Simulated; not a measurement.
# C4H12AuPS: one molecule under many settings, part 2 of 2

Gaussian basis; the settings change from run to run. The steps go on from the part before.

**9. r2SCAN/x2c-TZVPPall**

Set apart from the defaults: multiplicity 3.

Input file in.yaml:

```yaml
crystal:
  periodic: [false, false, false]
  atoms:
    - {symbol: C, position_ang: [4.097312, -0.467192, 1.445582]}
    - {symbol: S, position_ang: [2.771909, -1.668482, 1.775468]}
    - {symbol: Au, position_ang: [0.930313, -0.788493, 0.732520]}
    - {symbol: P, position_ang: [-0.941383, 0.004287, -0.268755]}
    - {symbol: C, position_ang: [-0.761199, 0.420419, -2.028325]}
    - {symbol: C, position_ang: [-2.344199, -1.149666, -0.245720]}
    - {symbol: C, position_ang: [-1.629244, 1.523377, 0.453427]}
    - {symbol: H, position_ang: [4.295011, -0.365627, 0.378609]}
    - {symbol: H, position_ang: [3.869530, 0.512134, 1.866131]}
    - {symbol: H, position_ang: [4.999105, -0.847964, 1.928209]}
    - {symbol: H, position_ang: [-0.442861, -0.467001, -2.577033]}
    - {symbol: H, position_ang: [-1.701029, 0.789560, -2.446134]}
    - {symbol: H, position_ang: [0.009723, 1.183913, -2.142258]}
    - {symbol: H, position_ang: [-3.217961, -0.718492, -0.740308]}
    - {symbol: H, position_ang: [-2.059751, -2.073478, -0.751301]}
    - {symbol: H, position_ang: [-2.595427, -1.392012, 0.787808]}
    - {symbol: H, position_ang: [-0.881976, 2.316728, 0.404604]}
    - {symbol: H, position_ang: [-1.866959, 1.346675, 1.503312]}
    - {symbol: H, position_ang: [-2.530894, 1.841324, -0.075834]}
basis:
  gaussian: {orbitals: x2c-TZVPPall}
magnetization: {spin_polarized: true, initial_magnetization: 2}
hamiltonian: {xc: {name: r2SCAN}}
output: {forces: true}
```

Run with:

```sh
$ dft run in.yaml --threads 4 --pin off --events-out ev --progress --plain --max-ram 66560MiB --backend cuda --devices 0, --max-vram 37GiB
```

What it wrote, shortened:

```text
Functional definition: r2SCAN
  name "r2SCAN"
  cite "Furness, Kaplan, Ning, Perdew & Sun, J. Phys. Chem. Lett. 11, 8208 (2020) doi:10.1021/acs.jpclett.0c02405"
  cite "Furness, Kaplan, Ning, Perdew & Sun, J. Phys. Chem. Lett. 11, 9248 (2020) doi:10.1021/acs.jpclett.0c03077"
  parent r2scan
[...]
2837 factors; their error is unknown
[...]
mean field -542020.39585066 eV, -19918.8821528921 hartree, gradient 1.2e-5 eV, S^2 2.010763; 8 other end points of the search recorded, 0 dependent functions left out
[...]
reference -542020.39587646 eV, -19918.8821538402 hartree; 74, 72 occupied and 399, 401 virtual orbitals, 2837 factors
Total energy: -542020.39587646 eV, -19918.8821538402 hartree
Relativity: scalar
Atom 0 at     4.097312    -0.467192     1.445582 Å, force     1.034991    -0.165205     0.394637 eV/Å
[...]
Atom 9 at     4.999105    -0.847964     1.928209 Å, force     0.216945     0.015816     0.052124 eV/Å
Atom 10 at    -0.442861    -0.467001    -2.577033 Å, force    -0.014791     0.013087    -0.027246 eV/Å
Atom 11 at    -1.701029     0.789560    -2.446134 Å, force    -0.054155    -0.060590     0.019492 eV/Å
Atom 12 at     0.009723     1.183913    -2.142258 Å, force    -0.042114    -0.060734     0.059777 eV/Å
Atom 13 at    -3.217961    -0.718492    -0.740308 Å, force    -0.172830    -0.033347    -0.067872 eV/Å
Atom 14 at    -2.059751    -2.073478    -0.751301 Å, force     0.023750     0.035171     0.034479 eV/Å
Atom 15 at    -2.595427    -1.392012     0.787808 Å, force     0.069155     0.021013    -0.042379 eV/Å
Atom 16 at    -0.881976     2.316728     0.404604 Å, force    -0.029506    -0.064945    -0.020148 eV/Å
Atom 17 at    -1.866959     1.346675     1.503312 Å, force    -0.035048     0.021295    -0.015576 eV/Å
Atom 18 at    -2.530894     1.841324    -0.075834 Å, force    -0.001689    -0.091072    -0.008404 eV/Å
Dipole moment:    -0.366385     0.351424    -0.308828 e Å
```

It took 21 s on 1 × H100 (card shared with other runs) with 4 threads of AMD EPYC 7R13, shared host; peak host memory 1.5 GiB.

Largest force 1.167 eV/Å, dipole 2.85 D, ⟨S²⟩ 2.011.

**10. BLYP/ANO-RCC-VTZP**

This run has atoms shaken by 0.08 Å, D3(BJ) dispersion, the search for lower states set to full.

Input file in.yaml:

```yaml
crystal:
  periodic: [false, false, false]
  atoms:
    - {symbol: C, position_ang: [4.216666, -0.419138, 1.426561]}
    - {symbol: S, position_ang: [2.715591, -1.639493, 1.827522]}
    - {symbol: Au, position_ang: [0.800135, -0.720390, 0.674924]}
    - {symbol: P, position_ang: [-0.974069, -0.034784, -0.351525]}
    - {symbol: C, position_ang: [-0.922942, 0.458682, -2.019867]}
    - {symbol: C, position_ang: [-2.236163, -1.254172, -0.169901]}
    - {symbol: C, position_ang: [-1.768651, 1.617551, 0.506379]}
    - {symbol: H, position_ang: [4.311909, -0.257877, 0.471140]}
    - {symbol: H, position_ang: [3.820868, 0.651666, 1.874609]}
    - {symbol: H, position_ang: [4.907323, -0.707015, 1.804733]}
    - {symbol: H, position_ang: [-0.485542, -0.501425, -2.577889]}
    - {symbol: H, position_ang: [-1.531132, 0.865547, -2.205142]}
    - {symbol: H, position_ang: [0.043286, 1.109093, -2.144587]}
    - {symbol: H, position_ang: [-3.123326, -0.832396, -0.810589]}
    - {symbol: H, position_ang: [-2.072124, -2.025380, -0.649165]}
    - {symbol: H, position_ang: [-2.507181, -1.368437, 0.690826]}
    - {symbol: H, position_ang: [-0.916100, 2.326569, 0.426270]}
    - {symbol: H, position_ang: [-1.660642, 1.339450, 1.597080]}
    - {symbol: H, position_ang: [-2.721109, 1.794963, 0.012492]}
basis:
  gaussian: {orbitals: ANO-RCC-VTZP}
hamiltonian: {xc: {name: BLYP}, dispersion: d3bj}
scf: {lower_state_search: full}
output: {forces: true}
```

Same command.

What it wrote, shortened:

```text
Functional definition: BLYP
  name "BLYP"
  cite "Becke, Phys. Rev. A 38, 3098 (1988) doi:10.1103/PhysRevA.38.3098"
  cite "Lee, Yang & Parr, Phys. Rev. B 37, 785 (1988) doi:10.1103/PhysRevB.37.785"
[...]
3130 factors; their error is unknown
[...]
mean field -542044.51784957 eV, -19919.7686200014 hartree, gradient 4.4e-5 eV, S^2 0.000000; 2 other end points of the search recorded, 0 dependent functions left out
[...]
reference -542044.51845986 eV, -19919.7686424292 hartree; 73, 73 occupied and 367, 367 virtual orbitals, 3130 factors
Total energy: -542045.75656153 eV, -19919.8141418262 hartree
Relativity: scalar
Atom 0 at     4.216666    -0.419138     1.426561 Å, force   -17.537053     7.711010    -2.057284 eV/Å
Atom 1 at     2.715591    -1.639493     1.827522 Å, force     0.485967     0.694446    -0.570661 eV/Å
[...]
Atom 9 at     4.907323    -0.707015     1.804733 Å, force    14.642552    -6.252146     8.431038 eV/Å
Atom 10 at    -0.485542    -0.501425    -2.577889 Å, force    -1.776053     1.839327     0.389262 eV/Å
Atom 11 at    -1.531132     0.865547    -2.205142 Å, force   -26.239076    16.618356    -9.086476 eV/Å
Atom 12 at     0.043286     1.109093    -2.144587 Å, force    -1.615111    -0.681797     0.406826 eV/Å
Atom 13 at    -3.123326    -0.832396    -0.810589 Å, force     0.759283    -0.439969     1.230933 eV/Å
Atom 14 at    -2.072124    -2.025380    -0.649165 Å, force     2.215341    -7.854835    -4.220038 eV/Å
Atom 15 at    -2.507181    -1.368437     0.690826 Å, force    -2.918252    -1.363371     9.619122 eV/Å
Atom 16 at    -0.916100     2.326569     0.426270 Å, force    -0.904769     0.166314    -0.598995 eV/Å
Atom 17 at    -1.660642     1.339450     1.597080 Å, force    -1.178938     0.276406    -0.921932 eV/Å
Atom 18 at    -2.721109     1.794963     0.012492 Å, force    -0.070009     0.487808     0.478807 eV/Å
Dipole moment:    -1.110488     0.626196    -0.883859 e Å
```

It took 19 s on 1 × H100 (card shared with other runs) with 4 threads of AMD EPYC 7R13, shared host; peak host memory 1.4 GiB.

Largest force 34.932 eV/Å, dipole 7.45 D.

**11. The runs in one table**

| level | charge | multiplicity | geometry | functions | energy (eV) | time |
| --- | --- | --- | --- | --- | --- | --- |
| PBE/def2-TZVPP | 0 | 1 | scaled | 432 | -28151.661 | 3.4 s |
| wB97X/ANO-RCC-VTZP | 0 | 3 | relaxed | 440 | -542049.970 | 49 s |
| r2SCAN/def2-TZVPP | 0 | 3 | shaken, point charge | 432 | -28148.316 | 14 s |
| wB97/x2c-TZVPPall | 0 | 1 | shaken | 473 | -542079.103 | 22 s |
| RPA/def2-TZVP | 0 | 1 | relaxed | 310 | -28118.703 | 3.9 s |
| B97M-V/def2-mTZVPP | 1 | 2 | relaxed | 226 | -28153.355 | 32 s |
| SVWN5/def2-SVP | 0 | 1 | relaxed | 184 | -28036.662 | 2 s |
| r2SCAN/x2c-TZVPPall | 0 | 3 | relaxed | 473 | -542020.396 | 21 s |
| BLYP/ANO-RCC-VTZP | 0 | 1 | shaken | 440 | -542045.757 | 19 s |

**12. Outcome**

This closing draws on all 2 parts.

| quantity | value |
| --- | --- |
| runs | 9 |
| quickest | SVWN5/def2-SVP, 2 s |
| slowest | wB97X/ANO-RCC-VTZP, 49 s |
| spread of total energies, same state and geometry | 82.0 eV |

**Reading.** Run time spans a factor of 24, from SVWN5/def2-SVP to wB97X/ANO-RCC-VTZP. The jobs differ in tasks and options as well as level. At the PBE0-D4/def2-TZVP geometry and in the same state, the sound runs without point charges leave forces up to 0.66 eV/Å (SVWN5/def2-SVP), against 34.9 eV/Å where the atoms were moved.
